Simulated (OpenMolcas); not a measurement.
# Bi⁺: CASSCF and CASPT2 terms and fine-structure levels, part 2 of 4

Wanted: the level scheme of Bi⁺ from active-space wave functions, then second-order correlation under several settings.

OpenMolcas 26.06; ANO-RCC-VDZ, DKH3, active space 4 electrons in 4 orbitals (6s 6p), orbitals: per spin and parity. Earlier steps stand in the parts before.

## (9) CASPT2: IPEA 0, sigma2 regulariser 0.15 (closed shells correlated: 5d)

The input, a.inp:

```
>>> COPY JOB001 $Project.JobIph
&CASPT2
Multistate=3 1 2 3
Frozen=15 19
IPEA=0.0
Sig2=0.15
MaxIter=60
WThr=0.0 0.3 0.05
PrWF=0.5
NoMix
>>> COPY JOB002 $Project.JobIph
&CASPT2
Multistate=6 1 2 3 4 5 6
Frozen=15 19
IPEA=0.0
Sig2=0.15
MaxIter=60
WThr=0.0 0.3 0.05
PrWF=0.5
NoMix
>>> COPY JOB003 $Project.JobIph
&CASPT2
Multistate=1 1
Frozen=15 19
IPEA=0.0
Sig2=0.15
MaxIter=60
WThr=0.0 0.3 0.05
PrWF=0.5
NoMix
>>> COPY JOB004 $Project.JobIph
&CASPT2
Multistate=9 1 2 3 4 5 6 7 8 9
Frozen=15 19
IPEA=0.0
Sig2=0.15
MaxIter=60
WThr=0.0 0.3 0.05
PrWF=0.5
NoMix
>>> COPY JOB005 $Project.JobIph
&CASPT2
Multistate=8 1 2 3 4 5 6 7 8
Frozen=15 19
IPEA=0.0
Sig2=0.15
MaxIter=60
WThr=0.0 0.3 0.05
PrWF=0.5
NoMix
```

Command:

```
OMP_NUM_THREADS=1 MOLCAS_MEM=2252 MOLCAS_PROJECT=a pymolcas a.inp > a.log
```

Log:

```text
Orbital specifications:
      -----------------------

      Symmetry species                           1   2
                                                ag  au
      Frozen orbitals                           15  19
      Inactive orbitals                          5   0
      Active orbitals                            1   3
      Secondary orbitals                         1   3
      Deleted orbitals                           0   0
      Number of basis functions                 22  25
Type of calculation                        MS-CASPT2
      Fock operator                              state-specific
      IPEA shift                                 0.00
      Real shift                                 0.00
      Imaginary shift                            0.00
      Sigma^2 regularizer                        0.15
      The input orbitals will be transformed to quasi-canonical
Reference energy:      -21536.6578609043
      E2 (Non-variational):      -0.0144199074
      Shift correction:           0.0000000050
      E2 (Variational):          -0.0144199024
      Total energy:          -21536.6722808067
      Residual norm:              0.0000001696
      Reference weight:           0.99335
      Contributions to the CASPT2 correlation energy
      Active & Virtual Only:         -0.0069719406
      One Inactive Excited:          -0.0046655223
      Two Inactive Excited:          -0.0027824444
Reference energy:      -21536.6578609043
      E2 (Non-variational):      -0.0144199074
      Shift correction:           0.0000000050
      E2 (Variational):          -0.0144199024
      Total energy:          -21536.6722808067
      Residual norm:              0.0000001696
      Reference weight:           0.99335
      Contributions to the CASPT2 correlation energy
      Active & Virtual Only:         -0.0069719406
      One Inactive Excited:          -0.0046655223
      Two Inactive Excited:          -0.0027824444
::    CASPT2 Root  1     Total energy: -21536.67228081
::    CASPT2 Root  2     Total energy: -21536.67228081
::    CASPT2 Root  3     Total energy: -21536.67228081
::    MS-CASPT2 Root  1     Total energy: -21536.67228081
::    MS-CASPT2 Root  2     Total energy: -21536.67228081
::    MS-CASPT2 Root  3     Total energy: -21536.67228081
Orbital specifications:
      -----------------------

      Symmetry species                           1   2
                                                ag  au
      Frozen orbitals                           15  19
      Inactive orbitals                          5   0
      Active orbitals                            1   3
      Secondary orbitals                         1   3
      Deleted orbitals                           0   0
      Number of basis functions                 22  25
Type of calculation                        MS-CASPT2
      Fock operator                              state-specific
      IPEA shift                                 0.00
      Real shift                                 0.00
      Imaginary shift                            0.00
      Sigma^2 regularizer                        0.15
      The input orbitals will be transformed to quasi-canonical
Reference energy:      -21536.6175086417
      E2 (Non-variational):      -0.0158578811
      Shift correction:           0.0000000053
      E2 (Variational):          -0.0158578759
      Total energy:          -21536.6333665175
      Residual norm:              0.0000002008
      Reference weight:           0.99264
      Contributions to the CASPT2 correlation energy
      Active & Virtual Only:         -0.0071104765
      One Inactive Excited:          -0.0059088765
      Two Inactive Excited:          -0.0028385281
Reference energy:      -21536.6175086415
      E2 (Non-variational):      -0.0158578381
      Shift correction:           0.0000000023
      E2 (Variational):          -0.0158578358
      Total energy:          -21536.6333664773
      Residual norm:              0.0000000835
      Reference weight:           0.99264
      Contributions to the CASPT2 correlation energy
      Active & Virtual Only:         -0.0071048789
      One Inactive Excited:          -0.0059133346
      Two Inactive Excited:          -0.0028396245
::    CASPT2 Root  1     Total energy: -21536.63336652
::    CASPT2 Root  2     Total energy: -21536.63336648
::    CASPT2 Root  3     Total energy: -21536.63336648
::    CASPT2 Root  4     Total energy: -21536.63336638
::    CASPT2 Root  5     Total energy: -21536.63336638
::    CASPT2 Root  6     Total energy: -21536.59262828
::    MS-CASPT2 Root  1     Total energy: -21536.63336714
::    MS-CASPT2 Root  2     Total energy: -21536.63336648
::    MS-CASPT2 Root  3     Total energy: -21536.63336648
::    MS-CASPT2 Root  4     Total energy: -21536.63336638
::    MS-CASPT2 Root  5     Total energy: -21536.63336638
::    MS-CASPT2 Root  6     Total energy: -21536.59262766
Orbital specifications:
      -----------------------

      Symmetry species                           1   2
                                                ag  au
      Frozen orbitals                           15  19
      Inactive orbitals                          5   0
      Active orbitals                            1   3
      Secondary orbitals                         1   3
      Deleted orbitals                           0   0
      Number of basis functions                 22  25
Type of calculation                        SS-CASPT2
      Fock operator                              state-specific
      IPEA shift                                 0.00
      Real shift                                 0.00
      Imaginary shift                            0.00
      Sigma^2 regularizer                        0.15
      The input orbitals will be transformed to quasi-canonical
Reference energy:      -21536.4136488405
      E2 (Non-variational):      -0.0060240916
      Shift correction:           0.0000000013
      E2 (Variational):          -0.0060240903
      Total energy:          -21536.4196729307
      Residual norm:              0.0000000546
      Reference weight:           0.99693
      Contributions to the CASPT2 correlation energy
      Active & Virtual Only:         -0.0025444520
      One Inactive Excited:          -0.0011316151
      Two Inactive Excited:          -0.0023480245
::    CASPT2 Root  1     Total energy: -21536.41967293
Orbital specifications:
      -----------------------

      Symmetry species                           1   2
                                                ag  au
      Frozen orbitals                           15  19
      Inactive orbitals                          5   0
      Active orbitals                            1   3
      Secondary orbitals                         1   3
      Deleted orbitals                           0   0
      Number of basis functions                 22  25
Type of calculation                        MS-CASPT2
      Fock operator                              state-specific
      IPEA shift                                 0.00
      Real shift                                 0.00
      Imaginary shift                            0.00
      Sigma^2 regularizer                        0.15
      The input orbitals will be transformed to quasi-canonical
Reference energy:      -21536.2766677003
      E2 (Non-variational):      -0.0157501253
      Shift correction:           0.0000000202
      E2 (Variational):          -0.0157501051
      Total energy:          -21536.2924178054
      Residual norm:              0.0000004113
      Reference weight:           0.98607
      Contributions to the CASPT2 correlation energy
      Active & Virtual Only:         -0.0076156802
      One Inactive Excited:          -0.0056683909
      Two Inactive Excited:          -0.0024660542
Reference energy:      -21536.2766677003
      E2 (Non-variational):      -0.0157501241
      Shift correction:           0.0000000202
      E2 (Variational):          -0.0157501039
      Total energy:          -21536.2924178042
      Residual norm:              0.0000004112
      Reference weight:           0.98607
      Contributions to the CASPT2 correlation energy
      Active & Virtual Only:         -0.0076156802
      One Inactive Excited:          -0.0056683896
      Two Inactive Excited:          -0.0024660542
::    CASPT2 Root  1     Total energy: -21536.29241781
::    CASPT2 Root  2     Total energy: -21536.29241780
::    CASPT2 Root  3     Total energy: -21536.29241780
::    CASPT2 Root  4     Total energy: -21536.29241769
::    CASPT2 Root  5     Total energy: -21536.29241770
::    CASPT2 Root  6     Total energy: -21536.25325517
::    CASPT2 Root  7     Total energy: -21536.25325517
::    CASPT2 Root  8     Total energy: -21536.25325517
::    CASPT2 Root  9     Total energy: -21536.14655112
::    MS-CASPT2 Root  1     Total energy: -21536.29241781
::    MS-CASPT2 Root  2     Total energy: -21536.29241780
::    MS-CASPT2 Root  3     Total energy: -21536.29241780
::    MS-CASPT2 Root  4     Total energy: -21536.29241770
::    MS-CASPT2 Root  5     Total energy: -21536.29241769
::    MS-CASPT2 Root  6     Total energy: -21536.25325517
::    MS-CASPT2 Root  7     Total energy: -21536.25325517
::    MS-CASPT2 Root  8     Total energy: -21536.25325517
::    MS-CASPT2 Root  9     Total energy: -21536.14655112
Orbital specifications:
      -----------------------

      Symmetry species                           1   2
                                                ag  au
      Frozen orbitals                           15  19
      Inactive orbitals                          5   0
      Active orbitals                            1   3
      Secondary orbitals                         1   3
      Deleted orbitals                           0   0
      Number of basis functions                 22  25
Type of calculation                        MS-CASPT2
      Fock operator                              state-specific
      IPEA shift                                 0.00
      Real shift                                 0.00
      Imaginary shift                            0.00
      Sigma^2 regularizer                        0.15
      The input orbitals will be transformed to quasi-canonical
Reference energy:      -21536.1336506757
      E2 (Non-variational):      -0.0231659522
      Shift correction:           0.0000000144
      E2 (Variational):          -0.0231659378
      Total energy:          -21536.1568166135
      Residual norm:              0.0000004687
      Reference weight:           0.97859
      Contributions to the CASPT2 correlation energy
      Active & Virtual Only:         -0.0096579638
      One Inactive Excited:          -0.0109924461
      Two Inactive Excited:          -0.0025155423
Reference energy:      -21536.1336506756
      E2 (Non-variational):      -0.0231659520
      Shift correction:           0.0000000130
      E2 (Variational):          -0.0231659390
      Total energy:          -21536.1568166145
      Residual norm:              0.0000004633
      Reference weight:           0.97859
      Contributions to the CASPT2 correlation energy
      Active & Virtual Only:         -0.0096579636
      One Inactive Excited:          -0.0109924462
      Two Inactive Excited:          -0.0025155422
::    CASPT2 Root  1     Total energy: -21536.15681661
::    CASPT2 Root  2     Total energy: -21536.15681661
::    CASPT2 Root  3     Total energy: -21536.15681661
::    CASPT2 Root  4     Total energy: -21536.15681661
::    CASPT2 Root  5     Total energy: -21536.15681661
::    CASPT2 Root  6     Total energy: -21536.11892264
::    CASPT2 Root  7     Total energy: -21536.11892264
::    CASPT2 Root  8     Total energy: -21536.11892264
::    MS-CASPT2 Root  1     Total energy: -21536.15681661
::    MS-CASPT2 Root  2     Total energy: -21536.15681661
::    MS-CASPT2 Root  3     Total energy: -21536.15681661
::    MS-CASPT2 Root  4     Total energy: -21536.15681661
::    MS-CASPT2 Root  5     Total energy: -21536.15681661
::    MS-CASPT2 Root  6     Total energy: -21536.11892264
::    MS-CASPT2 Root  7     Total energy: -21536.11892264
::    MS-CASPT2 Root  8     Total energy: -21536.11892264
```

This run took 2.9 s in all on 1 thread of Arm Neoverse V1, shared host.

SS-CASPT2: lowest energy less the reference's lowest, -0.0144 hartree; reference weights 0.972 to 0.997. These are the single-state energies of the run (the lines without MS-).

Spin-free terms, from the roots grouped by L:

```
configuration  term  E (eV)  spread (cm-1)
      6s² 6p²    ³P  0.0000              0
      6s² 6p²    ¹D   1.059              0
      6s² 6p²    ¹S   2.167              0
       6s 6p³   ⁵S°   6.874              0
       6s 6p³   ³D°  10.337              0
       6s 6p³   ³P°  11.402              0
       6s 6p³   ¹D°  14.026              0
       6s 6p³   ³S°  14.306              0
       6s 6p³   ¹P°  15.058              0
```

Levels with spin-orbit coupling, from the RASSI matrix with the averaged CASPT2 term energies on its diagonal:

```
Configuration  Term  J  E (eV)  Leading %  Second
      6s² 6p²    ³P  0  0.0000         84   16 ¹S
      6s² 6p²    ³P  1   1.547        100        
      6s² 6p²    ³P  2   2.134         59   41 ¹D
      6s² 6p²    ¹D  2   4.090         59   41 ³P
      6s² 6p²    ¹S  0   5.261         84   16 ³P
       6s 6p³   ⁵S°  2   8.649         90   9 ³P°
       6s 6p³   ³D°  1  11.777         72  22 ³P°
       6s 6p³   ³D°  2  11.926         73  21 ³P°
       6s 6p³   ³D°  3  12.574        100        
       6s 6p³   ³P°  0  13.639        100        
       6s 6p³   ³P°  1  13.932         72  22 ³D°
       6s 6p³   ³P°  2  14.373         56  25 ³D°
       6s 6p³   ³S°  1  16.014         63  30 ¹P°
       6s 6p³   ¹D°  2  16.640         85  13 ³P°
```

(Part 2 of 4 ends here.)
